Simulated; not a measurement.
**Ionising tungsten step by step, W to W¹⁸⁺**

Aim: the successive ionisation energies of tungsten, each ion in the ground configuration that NIST lists, set against the tabulated values. Each value is a difference of total energies (Δ-SCF).

The numbers are computed with a radial shooting solver on a logarithmic mesh, Libxc functionals (Dirac Kohn-Sham, PBE, spin-unpolarised, spherical densities, finite nucleus; open shells fill j = l - 1/2 first), except any that are marked as measured or tabulated.

## 1. The atom as given

| Property | Result |
| --- | --- |
| element | tungsten (Z = 74) |
| charges | 0 to 18 |
| first configuration | [Xe] 4f14 5d4 6s2 |
| last configuration | [Kr] 4d10 4f10 |

## 2. W, [Xe] 4f14 5d4 6s2

Settings of this run:

```text
Z 74
configuration [Xe] 4f14 5d4 6s2
relativity Dirac
functional pbe,pbe
spin unpolarised
j_filling energy
nucleus finite rms 5.3658 fm
c 137.035999084
```

## 3. W⁺, [Xe] 4f14 5d4 6s1

Input: that of step 2 with these lines changed.

```diff
@@ -1,3 +1,3 @@
 Z 74
-configuration [Xe] 4f14 5d4 6s2
+configuration [Xe] 4f14 5d4 6s1
 relativity Dirac
```

## 4. W²⁺, [Xe] 4f14 5d4

Input: that of step 3 with these lines changed.

```diff
@@ -1,3 +1,3 @@
 Z 74
-configuration [Xe] 4f14 5d4 6s1
+configuration [Xe] 4f14 5d4
 relativity Dirac
```

## 5. W³⁺, [Xe] 4f14 5d3

Input: that of step 4 with these lines changed.

```diff
@@ -1,3 +1,3 @@
 Z 74
-configuration [Xe] 4f14 5d4
+configuration [Xe] 4f14 5d3 6s0 6p0
 relativity Dirac
```

## 6. W⁴⁺, [Xe] 4f14 5d2

Input: that of step 5 with these lines changed.

```diff
@@ -1,3 +1,3 @@
 Z 74
-configuration [Xe] 4f14 5d3 6s0 6p0
+configuration [Xe] 4f14 5d2
 relativity Dirac
```

## 7. W⁵⁺, [Xe] 4f14 5d1

Input: that of step 6 with these lines changed.

```diff
@@ -1,3 +1,3 @@
 Z 74
-configuration [Xe] 4f14 5d2
+configuration [Xe] 4f14 5d1
 relativity Dirac
```

## 8. W⁶⁺, [Xe] 4f14

Input: that of step 7 with these lines changed.

```diff
@@ -1,3 +1,3 @@
 Z 74
-configuration [Xe] 4f14 5d1
+configuration [Xe] 4f14 6s0 5d0
 relativity Dirac
```

## 9. W⁷⁺, [Xe] 4f13

Input: that of step 8 with these lines changed.

```diff
@@ -1,3 +1,3 @@
 Z 74
-configuration [Xe] 4f14 6s0 5d0
+configuration [Xe] 4f13 6s0 5d0
 relativity Dirac
```

## 10. W⁸⁺, [Kr] 4d10 4f14 5s2 5p4

Input: that of step 9 with these lines changed.

```diff
@@ -1,3 +1,3 @@
 Z 74
-configuration [Xe] 4f13 6s0 5d0
+configuration [Kr] 4d10 4f14 5s2 5p4
 relativity Dirac
```

## 11. W⁹⁺, [Kr] 4d10 4f14 5s2 5p3

Input: that of step 10 with these lines changed.

```diff
@@ -1,3 +1,3 @@
 Z 74
-configuration [Kr] 4d10 4f14 5s2 5p4
+configuration [Kr] 4d10 4f14 5s2 5p3
 relativity Dirac
```

## 12. W¹⁰⁺, [Kr] 4d10 4f14 5s2 5p2

Input: that of step 11 with these lines changed.

```diff
@@ -1,3 +1,3 @@
 Z 74
-configuration [Kr] 4d10 4f14 5s2 5p3
+configuration [Kr] 4d10 4f14 5s2 5p2
 relativity Dirac
```

## 13. W¹¹⁺, [Kr] 4d10 4f13 5s2 5p2

Input: that of step 12 with these lines changed.

```diff
@@ -1,3 +1,3 @@
 Z 74
-configuration [Kr] 4d10 4f14 5s2 5p2
+configuration [Kr] 4d10 4f13 5s2 5p2
 relativity Dirac
```

## 14. W¹²⁺, [Kr] 4d10 4f14 5s2

Input: that of step 13 with these lines changed.

```diff
@@ -1,3 +1,3 @@
 Z 74
-configuration [Kr] 4d10 4f13 5s2 5p2
+configuration [Kr] 4d10 4f14 5s2 5p0 6s0
 relativity Dirac
```

## 15. W¹³⁺, [Kr] 4d10 4f13 5s2

Input: that of step 14 with these lines changed.

```diff
@@ -1,3 +1,3 @@
 Z 74
-configuration [Kr] 4d10 4f14 5s2 5p0 6s0
+configuration [Kr] 4d10 4f13 5s2
 relativity Dirac
```

## 16. W¹⁴⁺, [Kr] 4d10 4f12 5s2

Input: that of step 15 with these lines changed.

```diff
@@ -1,3 +1,3 @@
 Z 74
-configuration [Kr] 4d10 4f13 5s2
+configuration [Kr] 4d10 4f12 5s2
 relativity Dirac
```

## 17. W¹⁵⁺, [Kr] 4d10 4f11 5s2

Input: that of step 16 with these lines changed.

```diff
@@ -1,3 +1,3 @@
 Z 74
-configuration [Kr] 4d10 4f12 5s2
+configuration [Kr] 4d10 4f11 5s2 5p0 6s0
 relativity Dirac
```

## 18. W¹⁶⁺, [Kr] 4d10 4f11 5s1

Input: that of step 17 with these lines changed.

```diff
@@ -1,3 +1,3 @@
 Z 74
-configuration [Kr] 4d10 4f11 5s2 5p0 6s0
+configuration [Kr] 4d10 4f11 5s1
 relativity Dirac
```

## 19. W¹⁷⁺, [Kr] 4d10 4f11

Input: that of step 18 with these lines changed.

```diff
@@ -1,3 +1,3 @@
 Z 74
-configuration [Kr] 4d10 4f11 5s1
+configuration [Kr] 4d10 4f11
 relativity Dirac
```

## 20. W¹⁸⁺, [Kr] 4d10 4f10

Input: that of step 19 with these lines changed.

```diff
@@ -1,3 +1,3 @@
 Z 74
-configuration [Kr] 4d10 4f11
+configuration [Kr] 4d10 4f10
 relativity Dirac
```

Before running it: what results should come out? Wanted: for each run, species; configuration; Δ-SCF; −ε(HOMO); NIST; error.

The runs gave:

| species | configuration | Δ-SCF (eV) | −ε(HOMO) (eV) | NIST (eV) | error (%) |
| --- | --- | --- | --- | --- | --- |
| W | [Xe] 4f14 5d4 6s2 | 8.763 | 4.648 | 7.864 (exp.) | +11.4 |
| W⁺ | [Xe] 4f14 5d4 6s1 | 15.537 | 11.907 | 16.4 (semi-emp.) | -5.1 |
| W²⁺ | [Xe] 4f14 5d4 | 25.645 | 20.078 | 26.0 (semi-emp.) | -1.4 |
| W³⁺ | [Xe] 4f14 5d3 | 37.607 | 31.430 | 38.2 (semi-emp.) | -1.6 |
| W⁴⁺ | [Xe] 4f14 5d2 | 50.631 | 43.959 | 51.6 (semi-emp.) | -1.9 |
| W⁵⁺ | [Xe] 4f14 5d1 | 64.539 | 57.450 | 64.77 (semi-emp.) | -0.4 |
| W⁶⁺ | [Xe] 4f14 | 121.95 | 108.01 | 122.0 (semi-emp.) | -0.0 |
| W⁷⁺ | [Xe] 4f13 | 139.97 | 133.37 | 141 (semi-emp.) | -0.9 |
| W⁸⁺ | [Kr] 4d10 4f14 5s2 5p4 | 158.73 | 149.30 | 160 (semi-emp.) | -0.9 |
| W⁹⁺ | [Kr] 4d10 4f14 5s2 5p3 | 177.80 | 168.20 | 179 (semi-emp.) | -0.7 |
| W¹⁰⁺ | [Kr] 4d10 4f14 5s2 5p2 | 208.93 | 193.15 | 209 (semi-emp.) | +0.0 |
| W¹¹⁺ | [Kr] 4d10 4f13 5s2 5p2 | 233.39 | 224.20 | 232 (semi-emp.) | +0.8 |
| W¹²⁺ | [Kr] 4d10 4f14 5s2 | 257.81 | 241.17 | 258 (semi-emp.) | -0.2 |
| W¹³⁺ | [Kr] 4d10 4f13 5s2 | 292.11 | 274.71 | 291 (semi-emp.) | +0.5 |
| W¹⁴⁺ | [Kr] 4d10 4f12 5s2 | 327.88 | 309.75 | 325 (semi-emp.) | +0.8 |
| W¹⁵⁺ | [Kr] 4d10 4f11 5s2 | 366.89 | 346.25 | 362 (semi-emp.) | +1.4 |
| W¹⁶⁺ | [Kr] 4d10 4f11 5s1 | 391.14 | 374.29 | 388 (semi-emp.) | +0.8 |
| W¹⁷⁺ | [Kr] 4d10 4f11 | 422.35 | 402.80 | 421 (semi-emp.) | +0.4 |

In words: Reference values: NIST Atomic Spectra Database (exp. measured, semi-emp. semi-empirical, theory a theoretical value adopted there). The steepest step, after dividing by the final charge, comes at W⁶⁺ in [Xe] 4f14, where the value goes from 64.539 to 121.95 eV. There the highest level belongs to another shell. Against the measured or semi-empirical entries the Δ-SCF values err by +0.2 % on average (signed), at worst +11.4 % (W). Minus the highest eigenvalue gives 53 to 96 % of the Δ-SCF value along the ladder. Spin polarisation and multiplet splitting are left out, so open shells lie too high by an amount that depends on their filling.

**Sources of the measured values.**

From NIST Atomic Spectra Database: ionisation energy of W 7.86403 eV.

Run times: 19 timed runs behind this took 0.13 to 3.8 s of wall time each (median 0.16 s), on one thread (processor not recorded).
